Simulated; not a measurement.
**C₆H₁₂O₂: single points with varied inputs**

How do the results and run time of C₆H₁₂O₂ respond when the settings are drawn wide?

Computed with an electronic-structure code, Gaussian basis. Level: the settings change from run to run.

### 1 The relaxed structure

The structure was relaxed beforehand with PBE0-D4 in a triple-zeta def2 set.

20 atoms, charge 0, spin multiplicity 1.

Atoms are counted from 1 here; the program's logs count them from 0.

Bond lengths: C1–C2 1.518 Å, C1–H9 1.092 Å, C1–H10 1.093 Å, C1–H11 1.093 Å, C2–C3 1.512 Å, C2–O4 1.422 Å, C2–H12 1.099 Å, C3–H13 1.091 Å, C3–H14 1.092 Å, C3–H15 1.093 Å, O4–C5 1.402 Å, C5–C6 1.505 Å, C5–H16 1.099 Å, C5–H17 1.094 Å, C6–C7 1.460 Å, C6–O8 1.418 Å, C6–H18 1.090 Å, C7–O8 1.417 Å and more. Angles: C2–C1–H9 112.0°, C2–C1–H10 110.4°, C2–C1–H11 110.0°, H9–C1–H10 107.6°, H9–C1–H11 108.3°, H10–C1–H11 108.5°, C1–C2–C3 112.0°, C1–C2–O4 111.2°, C1–C2–H12 109.2°, C3–C2–O4 106.4°, C3–C2–H12 108.9°, O4–C2–H12 109.1°, C2–C3–H13 110.6°, C2–C3–H14 110.7°, C2–C3–H15 110.0°, H13–C3–H14 108.7°, H13–C3–H15 108.3°, H14–C3–H15 108.5° and more.

### 2 BHLYP/aug-cc-pVTZ

Options: coordinates scaled by 1.25, finite nuclei, the search for lower states set to off.

in.yaml reads:

```yaml
crystal:
  periodic: [false, false, false]
  atoms:
    - {symbol: C, position_ang: [-0.466419, -2.448904, -0.710213]}
    - {symbol: C, position_ang: [0.605139, -0.882881, -0.732027]}
    - {symbol: C, position_ang: [2.121430, -1.079074, -1.842559]}
    - {symbol: O, position_ang: [-0.303317, 0.508239, -1.363588]}
    - {symbol: C, position_ang: [-1.429505, 1.245417, -0.240498]}
    - {symbol: C, position_ang: [-0.567384, 2.292874, 1.063061]}
    - {symbol: C, position_ang: [-0.357329, 1.725910, 2.784968]}
    - {symbol: O, position_ang: [-1.614967, 2.897396, 2.358130]}
    - {symbol: H, position_ang: [-1.575136, -2.297847, 0.071656]}
    - {symbol: H, position_ang: [0.244009, -3.506374, -0.218081]}
    - {symbol: H, position_ang: [-0.874758, -2.753206, -1.977755]}
    - {symbol: H, position_ang: [1.023732, -0.604617, 0.546592]}
    - {symbol: H, position_ang: [2.881370, 0.053554, -1.822209]}
    - {symbol: H, position_ang: [2.889332, -2.129361, -1.429775]}
    - {symbol: H, position_ang: [1.730589, -1.309300, -3.131158]}
    - {symbol: H, position_ang: [-2.233382, 0.323297, 0.383167]}
    - {symbol: H, position_ang: [-2.240913, 2.051399, -0.989312]}
    - {symbol: H, position_ang: [0.317618, 3.205122, 0.573337]}
    - {symbol: H, position_ang: [-0.812124, 0.493115, 3.137125]}
    - {symbol: H, position_ang: [0.662004, 2.215256, 3.539142]}
basis:
  gaussian: {orbitals: aug-cc-pVTZ, nuclear_model: gaussian}
hamiltonian: {xc: {name: BHLYP}}
scf: {lower_state_search: off}
output: {forces: true}
```

Command:

```sh
$ dft run in.yaml --threads 2 --pin off --events-out ev --progress --plain --max-ram 20480MiB --backend cuda --devices 0, --max-vram 18GiB
```

Log, cut to the lines that bear on the results:

```text
Functional definition: BHLYP
  name "BHLYP"
  cite "Becke, J. Chem. Phys. 98, 1372 (1993) doi:10.1063/1.464304"
  cite "Becke, Phys. Rev. A 38, 3098 (1988) doi:10.1103/PhysRevA.38.3098"
  cite "Lee, Yang & Parr, Phys. Rev. B 37, 785 (1988) doi:10.1103/PhysRevB.37.785"
[...]
2592 factors; their error is unknown
[...]
mean field -10486.88520953 eV, -385.3859231840 hartree, gradient 7.3e-6 eV, S^2 0.000000; 0 other end points of the search recorded, 0 dependent functions left out
[...]
reference -10486.88552190 eV, -385.3859346635 hartree; 32, 32 occupied and 612, 612 virtual orbitals, 2592 factors
Total energy: -10486.88552190 eV, -385.3859346635 hartree
Atom 0 at    -0.466419    -2.448904    -0.710213 Å, force    -0.502994    -0.544540    -0.273277 eV/Å
Atom 1 at     0.605139    -0.882881    -0.732027 Å, force     0.185113     0.208209     0.749460 eV/Å
Atom 2 at     2.121430    -1.079074    -1.842559 Å, force     0.272563     0.142002    -0.708347 eV/Å
Atom 3 at    -0.303317     0.508239    -1.363588 Å, force    -0.732146    -1.441499     4.737396 eV/Å
Atom 4 at    -1.429505     1.245417    -0.240498 Å, force    -0.788928    -0.224054     0.065420 eV/Å
Atom 5 at    -0.567384     2.292874     1.063061 Å, force    -0.378046     0.143506     3.080816 eV/Å
Atom 6 at    -0.357329     1.725910     2.784968 Å, force    -1.354060     1.522868    -2.386254 eV/Å
Atom 7 at    -1.614967     2.897396     2.358130 Å, force     5.604019    -4.375427    -2.148368 eV/Å
Atom 8 at    -1.575136    -2.297847     0.071656 Å, force     4.033138    -0.367412    -2.786254 eV/Å
Atom 9 at     0.244009    -3.506374    -0.218081 Å, force    -2.367591     3.895381    -1.741156 eV/Å
Atom 10 at    -0.874758    -2.753206    -1.977755 Å, force     1.526776     1.198821     4.549986 eV/Å
Atom 11 at     1.023732    -0.604617     0.546592 Å, force    -1.601671    -0.847371    -4.598540 eV/Å
Atom 12 at     2.881370     0.053554    -1.822209 Å, force    -2.864501    -4.037686     0.037135 eV/Å
Atom 13 at     2.889332    -2.129361    -1.429775 Å, force    -2.902987     3.727831    -1.306280 eV/Å
Atom 14 at     1.730589    -1.309300    -3.131158 Å, force     1.300427     0.837572     4.702048 eV/Å
Atom 15 at    -2.233382     0.323297     0.383167 Å, force     3.141326     3.200857    -2.236780 eV/Å
Atom 16 at    -2.240913     2.051399    -0.989312 Å, force     3.237334    -2.893331     2.541634 eV/Å
Atom 17 at     0.317618     3.205122     0.573337 Å, force    -3.363163    -3.232103     1.917053 eV/Å
Atom 18 at    -0.812124     0.493115     3.137125 Å, force     1.453062     4.676368    -1.353826 eV/Å
Atom 19 at     0.662004     2.215256     3.539142 Å, force    -3.897671    -1.589991    -2.841864 eV/Å
Dipole moment:     0.453371    -0.590346     0.072989 e Å
Checks for a lower state left out: stability, starts, cluster_reference, orbital_swaps, neighbouring_geometries, increment
```

Run time: 4.2 s. Hardware: 1 × H100 (card shared with other runs) with 2 threads of AMD EPYC 7R13, shared host; peak host memory 1.3 GiB.

Largest force 7.427 eV/Å, dipole 3.59 D.

### 3 wB97/STO-3G

Set apart from the defaults: relativity set to none.

in.yaml reads:

```yaml
crystal:
  periodic: [false, false, false]
  atoms:
    - {symbol: C, position_ang: [-0.373135, -1.959123, -0.568170]}
    - {symbol: C, position_ang: [0.484111, -0.706305, -0.585622]}
    - {symbol: C, position_ang: [1.697144, -0.863259, -1.474047]}
    - {symbol: O, position_ang: [-0.242653, 0.406591, -1.090871]}
    - {symbol: C, position_ang: [-1.143604, 0.996333, -0.192398]}
    - {symbol: C, position_ang: [-0.453907, 1.834299, 0.850449]}
    - {symbol: C, position_ang: [-0.285863, 1.380728, 2.227974]}
    - {symbol: O, position_ang: [-1.291974, 2.317917, 1.886504]}
    - {symbol: H, position_ang: [-1.260108, -1.838277, 0.057325]}
    - {symbol: H, position_ang: [0.195207, -2.805099, -0.174464]}
    - {symbol: H, position_ang: [-0.699807, -2.202565, -1.582204]}
    - {symbol: H, position_ang: [0.818985, -0.483694, 0.437273]}
    - {symbol: H, position_ang: [2.305096, 0.042843, -1.457767]}
    - {symbol: H, position_ang: [2.311465, -1.703488, -1.143820]}
    - {symbol: H, position_ang: [1.384471, -1.047440, -2.504927]}
    - {symbol: H, position_ang: [-1.786706, 0.258638, 0.306533]}
    - {symbol: H, position_ang: [-1.792730, 1.641119, -0.791450]}
    - {symbol: H, position_ang: [0.254094, 2.564097, 0.458669]}
    - {symbol: H, position_ang: [-0.649699, 0.394492, 2.509700]}
    - {symbol: H, position_ang: [0.529603, 1.772204, 2.831313]}
basis:
  gaussian: {orbitals: STO-3G}
hamiltonian: {xc: {name: wB97}, pseudopotentials: {relativity: none}}
output: {forces: true}
```

Command:

```sh
$ dft run in.yaml --threads 2 --pin off --events-out ev --progress --plain --max-ram 20480MiB --backend cpu
```

Log, cut to the lines that bear on the results:

```text
Functional definition: wB97
  name "wB97"
  cite "Chai & Head-Gordon, J. Chem. Phys. 128, 084106 (2008) doi:10.1063/1.2834918"
  cite "Becke, J. Chem. Phys. 107, 8554 (1997) doi:10.1063/1.475007"
[...]
  # The coefficients of nought are those of the uniform gas.
[...]
      + integral(e_c_pw_opposite_spin*poly(b97_u_opposite, 1, cos1, cos2, cos3, cos4))
751 factors; integrals over basis functions are off by at most 3.9e-5 eV
338 factors; integrals over basis functions are off by at most 2.2e-6 eV
[...]
mean field -10377.38034070 eV, -381.3616934798 hartree, gradient 1.7e-5 eV, S^2 0.000000; 0 other end points of the search recorded, 0 dependent functions left out
[...]
reference -10377.38033266 eV, -381.3616931842 hartree; 32, 32 occupied and 20, 20 virtual orbitals, 751 factors
Total energy: -10377.38033266 eV, -381.3616931842 hartree
[...]
Atom 10 at    -0.699807    -2.202565    -1.582204 Å, force    -0.062264    -0.067140    -0.177185 eV/Å
Atom 11 at     0.818985    -0.483694     0.437273 Å, force     0.272274    -0.104681     0.590763 eV/Å
Atom 12 at     2.305096     0.042843    -1.457767 Å, force     0.144730     0.212706     0.017046 eV/Å
Atom 13 at     2.311465    -1.703488    -1.143820 Å, force     0.125841    -0.177613     0.085130 eV/Å
Atom 14 at     1.384471    -1.047440    -2.504927 Å, force    -0.041060    -0.042516    -0.203043 eV/Å
Atom 15 at    -1.786706     0.258638     0.306533 Å, force    -0.414602    -0.243447     0.367447 eV/Å
Atom 16 at    -1.792730     1.641119    -0.791450 Å, force    -0.347621     0.385944    -0.340840 eV/Å
Atom 17 at     0.254094     2.564097     0.458669 Å, force     0.526249     0.274371    -0.349442 eV/Å
Atom 18 at    -0.649699     0.394492     2.509700 Å, force     0.051721    -0.643482     0.212481 eV/Å
Atom 19 at     0.529603     1.772204     2.831313 Å, force     0.608475    -0.018856     0.349840 eV/Å
Dipole moment:     0.180867    -0.255444     0.101059 e Å
```

Wall time 4.2 s (2 threads of AMD EPYC 7R13, shared host).

Largest force 3.373 eV/Å, dipole 1.58 D.

### 4 wB97X/cc-pVTZ-DK

Set apart from the defaults: atoms shaken by 0.03 Å, density fitting with cc-pVTZ-jkfit, the search for lower states set to full.

in.yaml reads:

```yaml
crystal:
  periodic: [false, false, false]
  atoms:
    - {symbol: C, position_ang: [-0.328213, -1.977585, -0.608791]}
    - {symbol: C, position_ang: [0.481962, -0.727674, -0.557746]}
    - {symbol: C, position_ang: [1.741482, -0.828080, -1.468813]}
    - {symbol: O, position_ang: [-0.272824, 0.429496, -1.076059]}
    - {symbol: C, position_ang: [-1.163126, 1.010481, -0.205157]}
    - {symbol: C, position_ang: [-0.448013, 1.882856, 0.853043]}
    - {symbol: C, position_ang: [-0.295391, 1.380824, 2.204153]}
    - {symbol: O, position_ang: [-1.295040, 2.304330, 1.896858]}
    - {symbol: H, position_ang: [-1.287298, -1.802505, 0.012498]}
    - {symbol: H, position_ang: [0.208318, -2.802947, -0.217766]}
    - {symbol: H, position_ang: [-0.681043, -2.186998, -1.562027]}
    - {symbol: H, position_ang: [0.850748, -0.468167, 0.436923]}
    - {symbol: H, position_ang: [2.254569, 0.026073, -1.471175]}
    - {symbol: H, position_ang: [2.317648, -1.710547, -1.171060]}
    - {symbol: H, position_ang: [1.391675, -1.059226, -2.538076]}
    - {symbol: H, position_ang: [-1.820263, 0.256401, 0.342219]}
    - {symbol: H, position_ang: [-1.795971, 1.641910, -0.747453]}
    - {symbol: H, position_ang: [0.290083, 2.533139, 0.436872]}
    - {symbol: H, position_ang: [-0.676656, 0.433806, 2.481970]}
    - {symbol: H, position_ang: [0.531109, 1.751486, 2.809645]}
basis:
  gaussian: {orbitals: cc-pVTZ-DK, fitting: {mean_field: cc-pVTZ-jkfit}}
hamiltonian: {xc: {name: wB97X}}
scf: {lower_state_search: full}
output: {forces: true}
```

Command:

```sh
$ dft run in.yaml --threads 2 --pin off --events-out ev --progress --plain --max-ram 20480MiB --backend cuda --devices 0, --max-vram 18GiB
```

Log, cut to the lines that bear on the results:

```text
Functional definition: wB97X
  name "wB97X"
  cite "Chai & Head-Gordon, J. Chem. Phys. 128, 084106 (2008) doi:10.1063/1.2834918"
  cite "Becke, J. Chem. Phys. 107, 8554 (1997) doi:10.1063/1.475007"
[...]
  # The coefficients of nought are those of the uniform gas.
[...]
      + exact_x_lr(omega)
[...]
      + integral(e_c_pw_opposite_spin*poly(b97_u_opposite, 1, cos1, cos2, cos3, cos4))
992 factors; integrals over basis functions are off by at most 6.9e-1 eV
992 factors; integrals over basis functions are off by at most 3.8e-7 eV
[...]
mean field -10516.40682849 eV, -386.4708226706 hartree, gradient 2.1e-5 eV, S^2 0.000000; 0 other end points of the search recorded, 0 dependent functions left out
[...]
reference -10516.40678863 eV, -386.4708212054 hartree; 32, 32 occupied and 376, 376 virtual orbitals, 992 factors
Total energy: -10516.40678863 eV, -386.4708212054 hartree
[...]
Atom 10 at    -0.681043    -2.186998    -1.562027 Å, force    -0.346792    -0.347196    -2.010198 eV/Å
Atom 11 at     0.850748    -0.468167     0.436923 Å, force    -0.306678    -0.192084     0.220736 eV/Å
Atom 12 at     2.254569     0.026073    -1.471175 Å, force     2.273617     3.304137     0.091587 eV/Å
Atom 13 at     2.317648    -1.710547    -1.171060 Å, force     0.201565     0.375942     0.102673 eV/Å
Atom 14 at     1.391675    -1.059226    -2.538076 Å, force     0.443490     0.481307     1.434531 eV/Å
Atom 15 at    -1.820263     0.256401     0.342219 Å, force     0.666190     0.792123    -0.545647 eV/Å
Atom 16 at    -1.795971     1.641910    -0.747453 Å, force    -1.054544     0.911389    -1.073706 eV/Å
Atom 17 at     0.290083     2.533139     0.436872 Å, force     0.272901     0.803543    -0.021159 eV/Å
Atom 18 at    -0.676656     0.433806     2.481970 Å, force    -0.163345    -1.085562     0.133937 eV/Å
Atom 19 at     0.531109     1.751486     2.809645 Å, force    -0.136778     0.001955     0.032103 eV/Å
Dipole moment:     0.307502    -0.364078     0.071641 e Å
```

It took 4.6 s on 1 × H100 (card shared with other runs) with 2 threads of AMD EPYC 7R13, shared host.

Largest force 5.677 eV/Å, dipole 2.31 D.

### 5 revPBE0/def2-TZVPP

This run has D3(BJ) dispersion.

in.yaml reads:

```yaml
crystal:
  periodic: [false, false, false]
  atoms:
    - {symbol: C, position_ang: [-0.373135, -1.959123, -0.568170]}
    - {symbol: C, position_ang: [0.484111, -0.706305, -0.585622]}
    - {symbol: C, position_ang: [1.697144, -0.863259, -1.474047]}
    - {symbol: O, position_ang: [-0.242653, 0.406591, -1.090871]}
    - {symbol: C, position_ang: [-1.143604, 0.996333, -0.192398]}
    - {symbol: C, position_ang: [-0.453907, 1.834299, 0.850449]}
    - {symbol: C, position_ang: [-0.285863, 1.380728, 2.227974]}
    - {symbol: O, position_ang: [-1.291974, 2.317917, 1.886504]}
    - {symbol: H, position_ang: [-1.260108, -1.838277, 0.057325]}
    - {symbol: H, position_ang: [0.195207, -2.805099, -0.174464]}
    - {symbol: H, position_ang: [-0.699807, -2.202565, -1.582204]}
    - {symbol: H, position_ang: [0.818985, -0.483694, 0.437273]}
    - {symbol: H, position_ang: [2.305096, 0.042843, -1.457767]}
    - {symbol: H, position_ang: [2.311465, -1.703488, -1.143820]}
    - {symbol: H, position_ang: [1.384471, -1.047440, -2.504927]}
    - {symbol: H, position_ang: [-1.786706, 0.258638, 0.306533]}
    - {symbol: H, position_ang: [-1.792730, 1.641119, -0.791450]}
    - {symbol: H, position_ang: [0.254094, 2.564097, 0.458669]}
    - {symbol: H, position_ang: [-0.649699, 0.394492, 2.509700]}
    - {symbol: H, position_ang: [0.529603, 1.772204, 2.831313]}
basis:
  gaussian: {orbitals: def2-TZVPP}
hamiltonian: {xc: {name: revPBE0}, dispersion: d3bj}
```

Launched as before.

Log, cut to the lines that bear on the results:

```text
Functional definition: revPBE0
  name "revPBE0"
  cite "Zhang & Yang, Phys. Rev. Lett. 80, 890 (1998) doi:10.1103/PhysRevLett.80.890"
  cite "Adamo & Barone, J. Chem. Phys. 110, 6158 (1999) doi:10.1063/1.478522"
  cite "Perdew, Burke & Ernzerhof, Phys. Rev. Lett. 77, 3865 (1996) doi:10.1103/PhysRevLett.77.3865"
[...]
2090 factors; their error is unknown
[...]
mean field -10509.90547773 eV, -386.2319024367 hartree, gradient 6.7e-5 eV, S^2 0.000000; 0 other end points of the search recorded, 0 dependent functions left out
reference -10509.90552827 eV, -386.2319042942 hartree; 32, 32 occupied and 384, 384 virtual orbitals, 2090 factors
Total energy: -10510.84274866 eV, -386.2663465083 hartree
```

Run time: 2.4 s. Hardware: 1 × H100 (card shared with other runs) with 2 threads of AMD EPYC 7R13, shared host.

### 6 B97M-V/6-31G

Set apart from the defaults: multiplicity 3, density fitting with cc-pVTZ-jkfit.

Edit in.yaml of step 5 so:

```diff
@@ -24,3 +24,5 @@
 basis:
-  gaussian: {orbitals: def2-TZVPP}
-hamiltonian: {xc: {name: revPBE0}, dispersion: d3bj}
+  gaussian: {orbitals: 6-31G, fitting: {mean_field: cc-pVTZ-jkfit}}
+magnetization: {spin_polarized: true, initial_magnetization: 2}
+hamiltonian: {xc: {name: B97M-V}}
+output: {forces: true}
```

Command:

```sh
$ dft run in.yaml --threads 2 --pin off --events-out ev --progress --plain --max-ram 20480MiB --backend cpu
```

Log, cut to the lines that bear on the results:

```text
Functional definition: B97M-V
  name "B97M-V"
  cite "Mardirossian & Head-Gordon, J. Chem. Phys. 142, 074111 (2015) doi:10.1063/1.4907719"
  cite "Becke, J. Chem. Phys. 107, 8554 (1997) doi:10.1063/1.475007"
  cite "Vydrov & Van Voorhis, J. Chem. Phys. 133, 244103 (2010) doi:10.1063/1.3521275"
  # Of w^i u^j: cxij and so on, Table III.
[...]
  gx(w, u) = cx00 + cx01*u + cx02*u^2 + (cx10 + cx11*u)*w
  gss(w, u) = css00 + css02*u^2 + css10*w + (css32*w^3 + css42*w^4)*u^2
  gos(w, u) = cos00 + cos01*u + cos03*u^3 + cos10*w + cos32*w^3*u^2
[...]
      + integral(e_c_pw_mod_opposite_spin*gos(b97_w_opposite, b97_u_opposite)) + vv10(b, c)
992 factors; integrals over basis functions are off by at most 2.6e-3 eV
[...]
mean field -10498.56464310 eV, -385.8151344512 hartree, gradient 2.5e-5 eV, S^2 2.004916; 8 other end points of the search recorded, 0 dependent functions left out
[...]
Atom 10 at    -0.699807    -2.202565    -1.582204 Å, force    -0.015563    -0.044498     0.066675 eV/Å
Atom 11 at     0.818985    -0.483694     0.437273 Å, force    -0.215231     0.457521     0.498277 eV/Å
Atom 12 at     2.305096     0.042843    -1.457767 Å, force    -0.000320     0.057545     0.045967 eV/Å
Atom 13 at     2.311465    -1.703488    -1.143820 Å, force     0.152930    -0.311364     0.153326 eV/Å
Atom 14 at     1.384471    -1.047440    -2.504927 Å, force     0.137182    -0.015357    -0.005946 eV/Å
Atom 15 at    -1.786706     0.258638     0.306533 Å, force     0.416583    -0.292321     0.100007 eV/Å
Atom 16 at    -1.792730     1.641119    -0.791450 Å, force     0.292855    -0.069387    -0.436237 eV/Å
Atom 17 at     0.254094     2.564097     0.458669 Å, force    -0.458063     0.002550    -0.059548 eV/Å
Atom 18 at    -0.649699     0.394492     2.509700 Å, force     0.118260    -0.028307    -0.032157 eV/Å
Atom 19 at     0.529603     1.772204     2.831313 Å, force    -0.032651    -0.151904     0.137402 eV/Å
Dipole moment:     0.134969    -0.174194     0.086208 e Å
```

Run time: 28 s. Hardware: 2 threads of AMD EPYC 7R13, shared host.

Largest force 8.242 eV/Å, dipole 1.14 D, ⟨S²⟩ 2.005.

(Part 1 of 2 ends here.)
